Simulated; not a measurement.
**C₂H₉FSi₂: a spread of methods and bases**

Aim: run C₂H₉FSi₂ under a spread of inputs, and see what each costs and gives.

Method: the settings change from run to run; program: unnamed code, Gaussian basis.

### Step 1. The geometry

The structure was relaxed beforehand with PBE0-D4 in a triple-zeta def2 set.

14 atoms, charge 0, spin multiplicity 1.

Atoms are counted from 1 here; the program's logs count them from 0.

Bond lengths: C1–Si2 1.876 Å, C1–H6 1.092 Å, C1–H7 1.092 Å, C1–H8 1.092 Å, Si2–Si3 2.346 Å, Si2–H9 1.493 Å, Si2–H10 1.492 Å, Si3–C4 1.861 Å, Si3–F5 1.614 Å, Si3–H11 1.492 Å, C4–H12 1.093 Å, C4–H13 1.092 Å, C4–H14 1.094 Å. Angles: Si2–C1–H6 110.5°, Si2–C1–H7 110.7°, Si2–C1–H8 110.9°, H6–C1–H7 108.1°, H6–C1–H8 108.3°, H7–C1–H8 108.2°, C1–Si2–Si3 112.0°, C1–Si2–H9 110.4°, C1–Si2–H10 110.4°, Si3–Si2–H9 107.6°, Si3–Si2–H10 109.1°, H9–Si2–H10 107.1°, Si2–Si3–C4 113.4°, Si2–Si3–F5 108.2°, Si2–Si3–H11 110.5°, C4–Si3–F5 108.5°, C4–Si3–H11 109.7°, F5–Si3–H11 106.2° and more.

### Step 2. wB97M-V/pcseg-2

Set apart from the defaults: the search for lower states set to full.

File in.yaml:

```yaml
crystal:
  periodic: [false, false, false]
  atoms:
    - {symbol: C, position_ang: [-1.338873, -0.464819, 2.137595]}
    - {symbol: Si, position_ang: [0.178076, 0.080535, 1.177385]}
    - {symbol: Si, position_ang: [-0.118655, -0.145107, -1.138981]}
    - {symbol: C, position_ang: [1.317911, 0.495699, -2.133261]}
    - {symbol: F, position_ang: [-1.442263, 0.677077, -1.561082]}
    - {symbol: H, position_ang: [-2.208713, 0.128774, 1.848282]}
    - {symbol: H, position_ang: [-1.564544, -1.515028, 1.940481]}
    - {symbol: H, position_ang: [-1.183812, -0.344398, 3.211831]}
    - {symbol: H, position_ang: [1.362546, -0.741848, 1.564209]}
    - {symbol: H, position_ang: [0.508508, 1.501080, 1.491089]}
    - {symbol: H, position_ang: [-0.381931, -1.569403, -1.495180]}
    - {symbol: H, position_ang: [1.122270, 0.400766, -3.204096]}
    - {symbol: H, position_ang: [1.517427, 1.545936, -1.909536]}
    - {symbol: H, position_ang: [2.219157, -0.078365, -1.899938]}
basis:
  gaussian: {orbitals: pcseg-2}
hamiltonian: {xc: {name: wB97M-V}}
scf: {lower_state_search: full}
output: {forces: true}
```

Run with:

```console
$ dft run in.yaml --threads 4 --pin off --events-out ev --progress --plain --max-ram 10444MiB
```

Standard output (excerpt; [...] marks lines left out):

```text
Functional definition: wB97M-V
  name "wB97M-V"
  cite "Mardirossian & Head-Gordon, J. Chem. Phys. 144, 214110 (2016) doi:10.1063/1.4952647"
  cite "Becke, J. Chem. Phys. 107, 8554 (1997) doi:10.1063/1.475007"
  cite "Vydrov & Van Voorhis, J. Chem. Phys. 133, 244103 (2010) doi:10.1063/1.3521275"
  # Of w^i u^j: cxij and so on, Table III.
[...]
  gx(w, u) = 1 - cx + cx01*u + cx10*w
  gss(w, u) = css00 + css04*u^4 + css10*w + css20*w^2 + css43*w^4*u^3
  gos(w, u) = cos00 + cos10*w + (cos20 + cos21*u)*w^2 + (cos60 + cos61*u)*w^6
[...]
      + integral(e_c_pw_mod_opposite_spin*gos(b97_w_opposite, b97_u_opposite)) + vv10(b, c)
1459 factors; their error is unknown
384 factors; integrals over basis functions are off by at most 7.8e-6 eV
[...]
mean field -20694.33580169 eV, -760.5028135875 hartree, gradient 7.8e-5 eV, S^2 0.000000; 0 other end points of the search recorded, 0 dependent functions left out
[...]
reference -20694.33587629 eV, -760.5028163290 hartree; 29, 29 occupied and 255, 255 virtual orbitals, 1459 factors
Total energy: -20694.33587629 eV, -760.5028163290 hartree
Atom 0 at    -1.338873    -0.464819     2.137595 Å, force    -0.047699    -0.016280     0.025199 eV/Å
Atom 1 at     0.178076     0.080535     1.177385 Å, force     0.126028     0.059106     0.024178 eV/Å
Atom 2 at    -0.118655    -0.145107    -1.138981 Å, force     0.071199    -0.188773     0.037685 eV/Å
Atom 3 at     1.317911     0.495699    -2.133261 Å, force     0.035069     0.020881    -0.028717 eV/Å
Atom 4 at    -1.442263     0.677077    -1.561082 Å, force    -0.061288     0.045627    -0.012826 eV/Å
Atom 5 at    -2.208713     0.128774     1.848282 Å, force     0.076191    -0.053355     0.029454 eV/Å
Atom 6 at    -1.564544    -1.515028     1.940481 Å, force     0.016482     0.092196     0.020077 eV/Å
Atom 7 at    -1.183812    -0.344398     3.211831 Å, force    -0.018343    -0.013617    -0.102507 eV/Å
Atom 8 at     1.362546    -0.741848     1.564209 Å, force    -0.125176     0.081571    -0.046132 eV/Å
Atom 9 at     0.508508     1.501080     1.491089 Å, force    -0.036625    -0.149367    -0.040343 eV/Å
Atom 10 at    -0.381931    -1.569403    -1.495180 Å, force     0.031844     0.153512     0.037879 eV/Å
Atom 11 at     1.122270     0.400766    -3.204096 Å, force     0.020947     0.009503     0.099665 eV/Å
Atom 12 at     1.517427     1.545936    -1.909536 Å, force    -0.016388    -0.090176    -0.020840 eV/Å
Atom 13 at     2.219157    -0.078365    -1.899938 Å, force    -0.072240     0.049171    -0.022772 eV/Å
Dipole moment:     0.207577    -0.109109     0.100577 e Å
```

Wall time 6 s (4 threads of AMD EPYC 9R45, shared host); peak memory 1.1 GiB.

Largest force 0.205 eV/Å, dipole 1.23 D.

### Step 3. PBEsol/cc-pVTZ

Set apart from the defaults: D4 dispersion.

in.yaml: that of step 2 with these lines changed.

```diff
@@ -18,5 +18,3 @@
 basis:
-  gaussian: {orbitals: pcseg-2}
-hamiltonian: {xc: {name: wB97M-V}}
-scf: {lower_state_search: full}
-output: {forces: true}
+  gaussian: {orbitals: cc-pVTZ}
+hamiltonian: {xc: {name: PBEsol}, dispersion: d4}
```

Launched as before.

Standard output:

```text
Functional definition: PBEsol
  name "PBEsol"
  cite "Perdew et al., Phys. Rev. Lett. 100, 136406 (2008) doi:10.1103/PhysRevLett.100.136406"
  cite "Perdew, Burke & Ernzerhof, Phys. Rev. Lett. 77, 3865 (1996) doi:10.1103/PhysRevLett.77.3865"
  parent pbesol
  exchange = pbesol_x
  correlation = pbesol_c
1564 factors; their error is unknown
mean field evaluation 1: about -20620.2979 eV, gradient 8.6e1 eV
mean field evaluation 2: about -20597.9548 eV, gradient 1.2e2 eV
mean field evaluation 4: about -20635.9315 eV, gradient 1.3e1 eV
mean field evaluation 8: about -20636.2277 eV, gradient 1.8e-1 eV
mean field evaluation 16: about -20636.1626 eV, gradient 2.8e-4 eV
mean field -20636.16259570 eV, -758.3649876985 hartree, gradient 7.2e-5 eV, S^2 0.000000; 0 other end points of the search recorded, 0 dependent functions left out
reference -20636.16264178 eV, -758.3649893921 hartree; 29, 29 occupied and 255, 255 virtual orbitals, 1564 factors
Total energy: -20636.26515845 eV, -758.3687568101 hartree
```

It took 1.1 s on 4 threads of AMD EPYC 9R45, shared host; peak memory 0.67 GiB.

### Step 4. PBE0-DH/def2-mTZVPP

Set apart from the defaults: unrestricted orbitals, density fitting with cc-pVTZ-jkfit.

in.yaml: that of step 3 with these lines changed.

```diff
@@ -18,3 +18,4 @@
 basis:
-  gaussian: {orbitals: cc-pVTZ}
-hamiltonian: {xc: {name: PBEsol}, dispersion: d4}
+  gaussian: {orbitals: def2-mTZVPP, fitting: {mean_field: cc-pVTZ-jkfit}}
+magnetization: {spin_polarized: true, initial_magnetization: 0}
+hamiltonian: {xc: {name: PBE0-DH}}
```

Launched as before.

Standard output (excerpt; [...] marks lines left out):

```text
Functional definition: PBE0-DH
  name "PBE0-DH"
  cite "Brémond & Adamo, J. Chem. Phys. 135, 024106 (2011) doi:10.1063/1.3604569"
  cite "Perdew, Burke & Ernzerhof, Phys. Rev. Lett. 77, 3865 (1996) doi:10.1103/PhysRevLett.77.3865"
[...]
749 factors; integrals over basis functions are off by at most 2.5e-1 eV
[...]
mean field -20680.88717574 eV, -760.0085856996 hartree, gradient 5.0e-6 eV, S^2 0.000000; 0 other end points of the search recorded, 0 dependent functions left out
13 core orbitals not correlated: weight in the atoms' cores, before any rotation towards them, 1.000 or more for the frozen orbitals, at most 0.000 for the correlated occupied ones
reference -20680.88719838 eV, -760.0085865315 hartree; 16, 16 occupied and 132, 132 virtual orbitals, 749 factors
second order -24.35189790 eV of doubles, -0.00000000 eV of singles
Total energy: -20683.93118561 eV, -760.1204509992 hartree
```

Run time: 1.4 s. Hardware: 4 threads of AMD EPYC 9R45, shared host; peak memory 0.67 GiB.

⟨S²⟩ 0.000.

### Step 5. B97/def2-TZVPD

This run has atoms shaken by 0.08 Å, high accuracy.

File in.yaml:

```yaml
crystal:
  periodic: [false, false, false]
  atoms:
    - {symbol: C, position_ang: [-1.348980, -0.401617, 2.265997]}
    - {symbol: Si, position_ang: [0.123508, 0.083546, 1.228156]}
    - {symbol: Si, position_ang: [-0.093375, -0.146186, -1.087007]}
    - {symbol: C, position_ang: [1.264105, 0.516945, -2.232278]}
    - {symbol: F, position_ang: [-1.545772, 0.640369, -1.622532]}
    - {symbol: H, position_ang: [-2.083384, 0.216201, 2.031677]}
    - {symbol: H, position_ang: [-1.616830, -1.552035, 1.918744]}
    - {symbol: H, position_ang: [-1.124032, -0.333903, 3.174173]}
    - {symbol: H, position_ang: [1.319444, -0.616876, 1.581102]}
    - {symbol: H, position_ang: [0.497376, 1.526554, 1.397899]}
    - {symbol: H, position_ang: [-0.397261, -1.714034, -1.669171]}
    - {symbol: H, position_ang: [1.193016, 0.519557, -3.322700]}
    - {symbol: H, position_ang: [1.599207, 1.573866, -1.807446]}
    - {symbol: H, position_ang: [2.209904, -0.029379, -1.927338]}
basis:
  gaussian: {orbitals: def2-TZVPD}
hamiltonian: {xc: {name: B97}}
accuracy: high
output: {forces: true}
```

Launched as before.

Standard output (excerpt; [...] marks lines left out):

```text
Functional definition: B97
  name "B97"
  cite "Becke, J. Chem. Phys. 107, 8554 (1997) doi:10.1063/1.475007"
[...]
      + integral(e_c_pw_opposite_spin*poly(b97_u_opposite, cos0, cos1, cos2))
4762 factors; integrals over basis functions are off by at most 6.1e-9 eV
[...]
mean field -20692.26749993 eV, -760.4268048998 hartree, gradient 1.3e-8 eV, S^2 0.000000; 0 other end points of the search recorded, 0 dependent functions left out
[...]
reference -20692.26750354 eV, -760.4268050324 hartree; 29, 29 occupied and 252, 252 virtual orbitals, 4762 factors
Total energy: -20692.26750354 eV, -760.4268050324 hartree
Atom 0 at    -1.348980    -0.401617     2.265997 Å, force     1.100285    -5.749090    -7.815581 eV/Å
Atom 1 at     0.123508     0.083546     1.228156 Å, force    -0.079019     1.088472    -0.365234 eV/Å
[...]
Atom 4 at    -1.545772     0.640369    -1.622532 Å, force     1.843667    -0.883860     1.028388 eV/Å
Atom 5 at    -2.083384     0.216201     2.031677 Å, force    -3.758987     2.584925    -1.090570 eV/Å
Atom 6 at    -1.616830    -1.552035     1.918744 Å, force     0.434629     2.866063     1.153743 eV/Å
Atom 7 at    -1.124032    -0.333903     3.174173 Å, force     1.799685     0.172601     7.835402 eV/Å
Atom 8 at     1.319444    -0.616876     1.581102 Å, force     0.909896    -0.749744     0.319379 eV/Å
Atom 9 at     0.497376     1.526554     1.397899 Å, force    -0.173191    -0.066072     0.069350 eV/Å
Atom 10 at    -0.397261    -1.714034    -1.669171 Å, force     0.457778     1.947100     1.107932 eV/Å
Atom 11 at     1.193016     0.519557    -3.322700 Å, force    -0.373524    -0.014040     0.258715 eV/Å
Atom 12 at     1.599207     1.573866    -1.807446 Å, force    -0.981280    -1.585355    -1.199464 eV/Å
Atom 13 at     2.209904    -0.029379    -1.927338 Å, force    -0.837245     0.020676    -0.549233 eV/Å
Dipole moment:     0.322253    -0.082100     0.415936 e Å
```

It took 22 s on 4 threads of AMD EPYC 9R45, shared host; peak memory 2.8 GiB.

Largest force 9.765 eV/Å, dipole 2.56 D.

### Step 6. RPA/ANO-RCC-VTZP

Set apart from the defaults: correlated electrons set to all, the search for lower states set to off.

File in.yaml:

```yaml
crystal:
  periodic: [false, false, false]
  atoms:
    - {symbol: C, position_ang: [-1.338873, -0.464819, 2.137595]}
    - {symbol: Si, position_ang: [0.178076, 0.080535, 1.177385]}
    - {symbol: Si, position_ang: [-0.118655, -0.145107, -1.138981]}
    - {symbol: C, position_ang: [1.317911, 0.495699, -2.133261]}
    - {symbol: F, position_ang: [-1.442263, 0.677077, -1.561082]}
    - {symbol: H, position_ang: [-2.208713, 0.128774, 1.848282]}
    - {symbol: H, position_ang: [-1.564544, -1.515028, 1.940481]}
    - {symbol: H, position_ang: [-1.183812, -0.344398, 3.211831]}
    - {symbol: H, position_ang: [1.362546, -0.741848, 1.564209]}
    - {symbol: H, position_ang: [0.508508, 1.501080, 1.491089]}
    - {symbol: H, position_ang: [-0.381931, -1.569403, -1.495180]}
    - {symbol: H, position_ang: [1.122270, 0.400766, -3.204096]}
    - {symbol: H, position_ang: [1.517427, 1.545936, -1.909536]}
    - {symbol: H, position_ang: [2.219157, -0.078365, -1.899938]}
basis:
  gaussian: {orbitals: ANO-RCC-VTZP}
hamiltonian: {xc: {name: HF}}
correlation: {method: rpa, electrons: all}
scf: {lower_state_search: off}
```

Same command.

Standard output:

```text
Functional definition: HF
  name "HF"
  cite "Fock, Z. Phys. 61, 126 (1930) doi:10.1007/BF01340294"
  parent pbe
  exchange = exact_x
  correlation = 0
these checks for a lower state are left out or cut short: stability, starts, cluster_reference, orbital_swaps, neighbouring_geometries, increment
1616 factors; integrals over basis functions are off by at most 1.1e-3 eV
mean field evaluation 1: about -20670.7087 eV, gradient 4.2e1 eV
mean field evaluation 2: about -20670.8389 eV, gradient 4.2e1 eV
mean field evaluation 4: about -20675.1247 eV, gradient 4.3e0 eV
mean field evaluation 8: about -20675.1977 eV, gradient 4.6e-2 eV
mean field -20675.19769797 eV, -759.7995012479 hartree, gradient 1.8e-6 eV, S^2 0.000000; 0 other end points of the search recorded, 0 dependent functions left out
reference -20675.19769797 eV, -759.7995012479 hartree; 29, 29 occupied and 255, 255 virtual orbitals, 1616 factors
Total energy: -20707.87215899 eV, -761.0002655432 hartree
Relativity: scalar
Checks for a lower state left out: stability, starts, cluster_reference, orbital_swaps, neighbouring_geometries, increment
```

Wall time 6.5 s (4 threads of AMD EPYC 9R45, shared host); peak memory 1 GiB.

(Part 1 of 2 ends here.)
